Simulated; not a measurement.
# HCl on a C(101) slab cut from the P6/mmm phase: a line through a two-coordinate scan

Aim: follow the energy of HCl on a C(101) slab cut from the P6/mmm phase (12 atoms of substrate and one adsorbate in a 2 × 1 cell) along one coordinate, height of the HCl axis above the plane of C11, with the other held at distance Cl13-H14 = 1.190 Å.

Method: DFT PBE, scalar-relativistic, plane waves, PAW.

6 further runs of the same task are left out: 6 set aside as unsound or not needed. Runs told in other sessions of the task aren't counted.

## 1. The structure to begin with

The structure is triclinic, space group P1 (No. 1). Conventional cell: a = 4.933 Å, b = 8.872 Å, c = 22.791 Å, α = 90.00°, β = 90.00°, γ = 97.99°. C (site symmetry 1) is surrounded by 2 C at 1.42 Å. Around C (site symmetry 1) lie 3 C at 1.42 Å. C (site symmetry 1) has 3 C at 1.41 to 1.42 Å in its first shell of neighbours. C (site symmetry 1) has 3 C at 1.41 to 1.49 Å in its first shell of neighbours. Only part of the 14 independent sites is listed.

As a file:

```
C Cl H
1.0
     4.93269    0.00000    0.00000
    -1.23317    8.78588    0.00000
     0.00000    0.00000   22.79071
C Cl H
12 1 1
Cartesian
  0.0000 0.6923 4.0000
  2.4663 0.6923 4.0000
  1.2332 0.8654 4.6906
  3.6995 0.8654 4.6906
  1.2332 1.2116 6.0718
  3.6995 1.2116 6.0718
  0.0000 1.3811 6.7447
  2.4663 1.3811 6.7447
  0.0000 1.7459 8.1881
  2.4663 1.7459 8.1881
  1.2332 1.9005 8.7907
  3.6995 1.9005 8.7907
  -0.5950 1.7459 10.5507
  0.5950 1.7459 10.5507
```

This is the geometry of the first run shown, built on a cell relaxed beforehand with the same method.

## 2. Plan of the line

Atoms count from 1 in the order of the input.

HCl lies flat over one site of a rigid substrate while its bond length and height are varied.

First coordinate, distance Cl13-H14: 8 values from 1.190 to 2.971 Å. Second coordinate, height of the HCl axis above the plane of C11: 8 values from 0.80 to 3.60 Å.

Nothing else is relaxed. Points are written as (first, second).

## 3. Grid point (1.190 Å, 1.76 Å)

The cell repeats along c, and a dipole correction in the vacuum removes the field between the copies.

Contents of input.yaml:

```yaml
crystal:
  lattice:
    - [4.9326910638, 0.0, 0.0]
    - [-1.233172766, 8.7858796652, 0.0]
    - [0.0, 0.0, 22.7907133601]
  atoms:
    - { symbol: C, position: [0.0197005045, 0.0788020181, 0.1755100833] }
    - { symbol: C, position: [0.5197005045, 0.0788020181, 0.1755100833] }
    - { symbol: C, position: [0.2746256306, 0.0985025226, 0.2058124649] }
    - { symbol: C, position: [0.7746256306, 0.0985025226, 0.2058124649] }
    - { symbol: C, position: [0.2844758829, 0.1379035317, 0.2664172282] }
    - { symbol: C, position: [0.7844758829, 0.1379035317, 0.2664172282] }
    - { symbol: C, position: [0.0392967129, 0.1571967721, 0.2959398811] }
    - { symbol: C, position: [0.5392967129, 0.1571967721, 0.2959398811] }
    - { symbol: C, position: [0.0496770087, 0.1987214849, 0.3592739166] }
    - { symbol: C, position: [0.5496770087, 0.1987214849, 0.3592739166] }
    - { symbol: C, position: [0.3040736953, 0.2163110607, 0.3857147085] }
    - { symbol: C, position: [0.8040736953, 0.2163110607, 0.3857147085] }
    - { symbol: Cl, position: [-0.0709468034, 0.1987214849, 0.4629391451] }
    - { symbol: H, position: [0.1703008208, 0.1987214849, 0.4629391451] }
basis:
  ecutwfc: 420
kpoints:
  mp_grid: { grid: [6, 3, 1] }
hamiltonian:
  xc: pbe
  pseudopotentials: { kind: paw, paw: { folder: soft_1 } }
scf:
  occupations: { method: gaussian, width: 0.1 }
output:
  forces: true
  eigenvalues: true
efield:
  axis: 3
  dipole_correction: true
  ramp_width: 0.04
```

On the command line:

```console
> dft run input.yaml --threads 1 --pin off --max-ram 3072MiB --backend cpu --events-out ev --progress --plain --runs-dir out
```

The program printed, shortened:

```text
Warning: RAYON_NUM_THREADS=1 ignored (pool sized by the plan → 1); use --threads N
[...]
Pseudopotentials: kind: paw
Pseudopotential: C, paw, valence charge 4, recommended cutoff 420 eV (normal), <dir>
Pseudopotential: Cl, paw, valence charge 7, recommended cutoff 420 eV (normal), <dir>
Pseudopotential: H, paw, valence charge 1, recommended cutoff 420 eV (normal), <dir>
Functional definition: PBE
[...]
Crystal: 14 atoms, lattice volume = 987.705 Å³
Basis set: ecut = 420 eV, 19263 PW (Γ), exchange–correlation on 72×120×320 points (8 copies of the dense FFT grid, shifted against one another)
Bands: 42, of which v1, the nominal top of the filled ones, is band 28 counted from 1 (27 counted from 0)
Symmetry: 1 space group operations
Space group: P1 (ITA 1), of the structure as read, at distance tolerance 1.0e-4 Å
k-points: 10 of 18 (time reversal used)
[...]
SCF iter   1: F=—  HF=-4103.042027 eV  |F-HF|=—  |Δ(HF+E_count)|=         —  Δρ=4.63e-2  dr2=3.38e1  ethr=3.10e-3  p=0.000 e·Å  D=6.27e-8 V/Å  ΔV_dip=-0.00 eV  dr2_dipole=4.51e0  V_vac-E_F(+/−)=8.49/8.49 eV  ⟨swp⟩=9.6  Hψ=2531  notcnv=0  defer=42
[...]
SCF iter  16: F=-4093.875028 eV  HF=-4093.875028 eV  |F-HF|=1.63e-7  |Δ(HF+E_count)|=   8.99e-7  Δρ=1.35e-6  dr2=1.90e-8  ethr=1.79e-10  p=0.579 e·Å  D=1.06e-1 V/Å  ΔV_dip=-2.42 eV  dr2_dipole=1.28e-10  V_vac-E_F(+/−)=3.64/6.06 eV  ⟨swp⟩=29.6  Hψ=4084  notcnv=0
[...]
SCF converged after 16 iterations
Free energy (F): -4093.875028 eV
[...]
E sigma→0 (E₀):  -4093.845728 eV
Entropy (-TS):   -0.058601 eV (-4.186 meV/atom)
Fermi energy:    -3.315689 eV
Dipole field:    D = 0.105998 V/Å  (p = 0.578577 e·Å, saw-weighted, corrected)
Work function:   Φ+ = 3.6403 eV   Φ− = 6.0561 eV
Levels:          The Fermi level and band energies are counted from a zero that moves with the ramp; work functions are not
[...]
--- Forces (eV/Å), atoms counted from 1 ---
  atom   1  C      0.23393795     0.47712934     1.98371690
  atom   2  C     -0.22734778     0.49436280     1.92864174
  atom   3  C      0.05291968    -0.77175319    -2.93328955
  atom   4  C     -0.00569311    -0.89898346    -3.58099084
  atom   5  C     -0.04852955     0.39828634     1.28870237
  atom   6  C     -0.01270968     0.20910877     1.04802966
  atom   7  C     -0.16426817     0.49592372     0.74844142
  atom   8  C      0.61538058     0.22899145     0.47867788
[...]
--- Band table (eV; the first three rows and the last of 10) ---
[...]
```

Wall time 60 s (1 thread of Arm Neoverse V1, shared host); peak memory 0.86 GiB.

This gives work function 3.64 eV (top face), 6.06 eV (bottom face); dipole along +c 0.579 e·Å per cell.

## 4. The run at (1.190 Å, 2.08 Å)

Changes to input.yaml since step 3:

```diff
@@ -18,4 +18,4 @@
     - { symbol: C, position: [0.8040736953, 0.2163110607, 0.3857147085] }
-    - { symbol: Cl, position: [-0.0709468034, 0.1987214849, 0.4629391451] }
-    - { symbol: H, position: [0.1703008208, 0.1987214849, 0.4629391451] }
+    - { symbol: Cl, position: [-0.0709468034, 0.1987214849, 0.4769799518] }
+    - { symbol: H, position: [0.1703008208, 0.1987214849, 0.4769799518] }
 basis:
```

On the command line:

```console
> dft run input.yaml --threads 1 --pin off --max-ram 3072MiB --backend cpu --events-out ev --progress --plain --runs-dir out
```

The program printed, shortened:

```text
Warning: RAYON_NUM_THREADS=1 ignored (pool sized by the plan → 1); use --threads N
[...]
[... 5 set-up lines as earlier in the session ...]
[...]
Crystal: 14 atoms, lattice volume = 987.705 Å³
Basis set: ecut = 420 eV, 19263 PW (Γ), exchange–correlation on 72×120×320 points (8 copies of the dense FFT grid, shifted against one another)
Bands: 42, of which v1, the nominal top of the filled ones, is band 28 counted from 1 (27 counted from 0)
[... 2 set-up lines as earlier in the session ...]
k-points: 10 of 18 (time reversal used)
[...]
SCF converged after 15 iterations
Free energy (F): -4094.311204 eV
[...]
E sigma→0 (E₀):  -4094.281092 eV
Entropy (-TS):   -0.060223 eV (-4.302 meV/atom)
Fermi energy:    -3.505744 eV
Dipole field:    D = 0.092856 V/Å  (p = 0.506847 e·Å, saw-weighted, corrected)
Work function:   Φ+ = 4.0593 eV   Φ− = 6.1756 eV
Levels:          The Fermi level and band energies are counted from a zero that moves with the ramp; work functions are not
[...]
--- Forces (eV/Å), atoms counted from 1 ---
  atom   1  C      0.23423510     0.39657810     1.71620380
  atom   2  C     -0.23126652     0.44640478     1.62553372
  atom   3  C      0.06618462    -0.73918511    -2.81704754
  atom   4  C     -0.03874749    -0.82020520    -3.21233255
  atom   5  C      0.05975343     0.41403354     1.36225663
  atom   6  C     -0.10186661     0.20194282     1.02408425
  atom   7  C     -0.26797723     0.35578051     0.56764243
  atom   8  C      0.43891632     0.08395312     0.19381567
[...]
--- Band table (eV; the first three rows and the last of 10) ---
[...]
```

Run time: 57 s. Hardware: 1 thread of Arm Neoverse V1, shared host; peak memory 0.86 GiB.

This gives work function 4.06 eV (top face), 6.18 eV (bottom face); gap on the mesh 0.04 eV, too small against the smearing to count; dipole along +c 0.507 e·Å per cell.

## 5. Point (1.190 Å, 2.60 Å)

Changes to input.yaml since step 4:

```diff
@@ -18,4 +18,4 @@
     - { symbol: C, position: [0.8040736953, 0.2163110607, 0.3857147085] }
-    - { symbol: Cl, position: [-0.0709468034, 0.1987214849, 0.4769799518] }
-    - { symbol: H, position: [0.1703008208, 0.1987214849, 0.4769799518] }
+    - { symbol: Cl, position: [-0.0709468034, 0.1987214849, 0.4997962626] }
+    - { symbol: H, position: [0.1703008208, 0.1987214849, 0.4997962626] }
 basis:
```

On the command line:

```console
> dft run input.yaml --threads 1 --pin off --max-ram 3072MiB --backend cpu --events-out ev --progress --plain --runs-dir out
```

The program printed, shortened:

```text
Warning: RAYON_NUM_THREADS=1 ignored (pool sized by the plan → 1); use --threads N
[...]
[... 5 set-up lines as earlier in the session ...]
[...]
Crystal: 14 atoms, lattice volume = 987.705 Å³
Basis set: ecut = 420 eV, 19263 PW (Γ), exchange–correlation on 72×120×320 points (8 copies of the dense FFT grid, shifted against one another)
Bands: 42, of which v1, the nominal top of the filled ones, is band 28 counted from 1 (27 counted from 0)
[... 2 set-up lines as earlier in the session ...]
k-points: 10 of 18 (time reversal used)
[...]
SCF converged after 15 iterations
Free energy (F): -4094.585494 eV
[...]
E sigma→0 (E₀):  -4094.557662 eV
Entropy (-TS):   -0.055665 eV (-3.976 meV/atom)
Fermi energy:    -3.918566 eV
Dipole field:    D = 0.057279 V/Å  (p = 0.312651 e·Å, saw-weighted, corrected)
Work function:   Φ+ = 4.9489 eV   Φ− = 6.2543 eV
Levels:          The Fermi level and band energies are counted from a zero that moves with the ramp; work functions are not
[...]
--- Forces (eV/Å), atoms counted from 1 ---
  atom   1  C      0.10717724     0.40095239     1.65361460
  atom   2  C     -0.10581698     0.40607313     1.58902572
  atom   3  C      0.04328525    -0.75598052    -2.99836685
  atom   4  C     -0.03576958    -0.80492285    -3.16136507
  atom   5  C      0.09966290     0.38387528     1.44640435
  atom   6  C     -0.10830037     0.31598113     1.30461271
  atom   7  C     -0.13952682     0.13152172     0.22540415
  atom   8  C      0.15948056     0.01141652    -0.00511627
[...]
--- Band table (eV; the first three rows and the last of 10) ---
[...]
```

Wall time 55 s (1 thread of Arm Neoverse V1, shared host); peak memory 0.86 GiB.

From the log: work function 4.95 eV (top face), 6.25 eV (bottom face); gap on the mesh 0.06 eV, too small against the smearing to count; dipole along +c 0.313 e·Å per cell.

## 6. Point (1.190 Å, 3.00 Å)

Changes to input.yaml since step 5:

```diff
@@ -18,4 +18,4 @@
     - { symbol: C, position: [0.8040736953, 0.2163110607, 0.3857147085] }
-    - { symbol: Cl, position: [-0.0709468034, 0.1987214849, 0.4997962626] }
-    - { symbol: H, position: [0.1703008208, 0.1987214849, 0.4997962626] }
+    - { symbol: Cl, position: [-0.0709468034, 0.1987214849, 0.517347271] }
+    - { symbol: H, position: [0.1703008208, 0.1987214849, 0.517347271] }
 basis:
```

On the command line:

```console
> dft run input.yaml --threads 1 --pin off --max-ram 3072MiB --backend cpu --events-out ev --progress --plain --runs-dir out
```

The program printed, shortened:

```text
Warning: RAYON_NUM_THREADS=1 ignored (pool sized by the plan → 1); use --threads N
[...]
[... 5 set-up lines as earlier in the session ...]
[...]
Crystal: 14 atoms, lattice volume = 987.705 Å³
Basis set: ecut = 420 eV, 19263 PW (Γ), exchange–correlation on 72×120×320 points (8 copies of the dense FFT grid, shifted against one another)
Bands: 42, of which v1, the nominal top of the filled ones, is band 28 counted from 1 (27 counted from 0)
[... 2 set-up lines as earlier in the session ...]
k-points: 10 of 18 (time reversal used)
[...]
SCF converged after 17 iterations
Free energy (F): -4094.592256 eV
[...]
E sigma→0 (E₀):  -4094.562088 eV
Entropy (-TS):   -0.060338 eV (-4.310 meV/atom)
Fermi energy:    -4.126915 eV
Dipole field:    D = 0.037623 V/Å  (p = 0.205364 e·Å, saw-weighted, corrected)
Work function:   Φ+ = 5.4113 eV   Φ− = 6.2688 eV
Levels:          The Fermi level and band energies are counted from a zero that moves with the ramp; work functions are not
[...]
--- Forces (eV/Å), atoms counted from 1 ---
  atom   1  C      0.04487873     0.41383975     1.68020114
  atom   2  C     -0.04442131     0.41076951     1.64397971
  atom   3  C      0.01896814    -0.77949562    -3.10808722
  atom   4  C     -0.01650783    -0.80218791    -3.17674501
  atom   5  C      0.06380909     0.37907517     1.47045083
  atom   6  C     -0.06653878     0.35332805     1.41247846
  atom   7  C     -0.06835835     0.05182281     0.10409351
  atom   8  C      0.07253542    -0.00258487    -0.02496212
[...]
--- Band table (eV; the first three rows and the last of 10) ---
[...]
```

Wall time 68 s (1 thread of Arm Neoverse V1, shared host); peak memory 0.87 GiB.

This gives work function 5.41 eV (top face), 6.27 eV (bottom face); gap on the mesh 0.06 eV, too small against the smearing to count; dipole along +c 0.205 e·Å per cell.

## 7. Grid point (1.190 Å, 3.60 Å)

Changes to input.yaml since step 6:

```diff
@@ -18,4 +18,4 @@
     - { symbol: C, position: [0.8040736953, 0.2163110607, 0.3857147085] }
-    - { symbol: Cl, position: [-0.0709468034, 0.1987214849, 0.517347271] }
-    - { symbol: H, position: [0.1703008208, 0.1987214849, 0.517347271] }
+    - { symbol: Cl, position: [-0.0709468034, 0.1987214849, 0.5436737835] }
+    - { symbol: H, position: [0.1703008208, 0.1987214849, 0.5436737835] }
 basis:
```

On the command line:

```console
> dft run input.yaml --threads 1 --pin off --max-ram 3072MiB --backend cpu --events-out ev --progress --plain --runs-dir out
```

The program printed, shortened:

```text
Warning: RAYON_NUM_THREADS=1 ignored (pool sized by the plan → 1); use --threads N
[...]
[... 5 set-up lines as earlier in the session ...]
[...]
Crystal: 14 atoms, lattice volume = 987.705 Å³
Basis set: ecut = 420 eV, 19263 PW (Γ), exchange–correlation on 72×120×320 points (8 copies of the dense FFT grid, shifted against one another)
Bands: 42, of which v1, the nominal top of the filled ones, is band 28 counted from 1 (27 counted from 0)
[... 2 set-up lines as earlier in the session ...]
k-points: 10 of 18 (time reversal used)
[...]
SCF converged after 16 iterations
Free energy (F): -4094.565476 eV
[...]
E sigma→0 (E₀):  -4094.534332 eV
Entropy (-TS):   -0.062289 eV (-4.449 meV/atom)
Fermi energy:    -4.277438 eV
Dipole field:    D = 0.021975 V/Å  (p = 0.119950 e·Å, saw-weighted, corrected)
Work function:   Φ+ = 5.7703 eV   Φ− = 6.2712 eV
Levels:          The Fermi level and band energies are counted from a zero that moves with the ramp; work functions are not
[...]
--- Forces (eV/Å), atoms counted from 1 ---
  atom   1  C      0.01263220     0.42001438     1.69991548
  atom   2  C     -0.01256004     0.41844277     1.68970830
  atom   3  C      0.00496806    -0.79623876    -3.18129370
  atom   4  C     -0.00463916    -0.80268817    -3.19974424
  atom   5  C      0.01851615     0.38000489     1.49009421
  atom   6  C     -0.01969784     0.37306683     1.47290245
  atom   7  C     -0.02192174     0.00685806     0.01801184
  atom   8  C      0.02297729    -0.00662997    -0.01887523
[...]
--- Band table (eV; the first three rows and the last of 10) ---
[...]
```

It took 54 s on 1 thread of Arm Neoverse V1, shared host; peak memory 0.87 GiB.

Read from this run: work function 5.77 eV (top face), 6.27 eV (bottom face); gap on the mesh 0.08 eV, too small against the smearing to count; dipole along +c 0.120 e·Å per cell.

## 8. The line in numbers

| height of the HCl axis above the plane of C11 (Å) | step | energy (eV) | slope (eV per Å) |
| --- | --- | --- | --- |
| 1.44 | – | 2.07 | −8.8 |
| 1.76 | 3 | 0.72 | −1.8 |
| 2.08 | 4 | 0.28 | −1.0 |
| 2.60 | 5 | 0.007 | −0.1 |
| 3.00 | 6 | 0.00 | 0.0 |
| 3.60 | 7 | 0.027 | 0.0 |

Energies count from the lowest point of the line. Rows without a step come from runs not printed here or follow by symmetry. Slopes come from the forces (and the stress, where the cell changes), not from differences of energies.

What this shows: Of the points computed the energy is lowest at 3.00 Å. The highest point computed, at 1.44 Å, lies 2.07 eV above the lowest. This is one cut through a surface in two coordinates; the map's lowest point lies off it. The gap on the mesh closes on part of the grid. The runs have no spin polarisation; an open-shell atom or a torn bond's fragment regains its moment more than about 2.3 Å from its partners, so points where that holds lie too high, by up to some tenths of an eV; an intact closed-shell molecule is not affected. Spin polarisation is off in the runs that give these values; a magnetic solution could lie lower.
